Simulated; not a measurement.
## MoRu: convergence with ecutrho ratio

Input of the first run (ecutrho ratio 4); the others differ in this setting and in those tied to it:

File input.yaml:

```yaml
crystal:
  lattice:
    - [2.777414796, 0.0, 0.0]
    - [-1.388707398, 2.4053117702, 0.0]
    - [0.0, 0.0, 4.463707]
  atoms:
    - { symbol: Ru, position: [0.3333333333, 0.6666666667, 0.5] }
    - { symbol: Mo, position: [0.6666666667, 0.3333333333, 0.0] }
hamiltonian:
  xc: pbe
  pseudopotentials: { kind: paw_fr }
magnetization:
  noncollinear: true
  spin_orbit: true
kpoints:
  mp_grid: { grid: [9, 9, 5] }
scf:
  occupations: { method: methfessel_paxton, width: 0.05 }
output:
  forces: true
  stress: true
  eigenvalues: true
basis:
  ecutrho_ratio: 4
```

Potentials or basis: built-in PAW.

Launch:

```sh
$ dft run input.yaml --threads 2 --pin off --max-ram 5632MiB --backend cpu --events-out ev --progress --plain --runs-dir out
```

The cell comes from a database or a generator and needn't be the stable form of this composition.

Hardware: 2 threads of Arm Neoverse V2, on a shared host.

```
ecutrho ratio  energy less the tightest run, at zero smearing (meV/atom)  SCF cycles  CPU time (s)  peak memory (GiB)
            4                                                       0.00          10           8.7               0.43
            5                                                       0.00          10           8.8               0.45
            6                                                       0.00          10           8.9               0.45
            8                                                       0.00          10             9               0.47
           10                                                       0.00          10           9.2               0.49
           12                                                       0.00          10           9.4               0.53
```

Against the tightest run, the energy stays within 1 meV/atom from 4 on. The tightest run that finished is the yardstick and may itself not be fully converged.
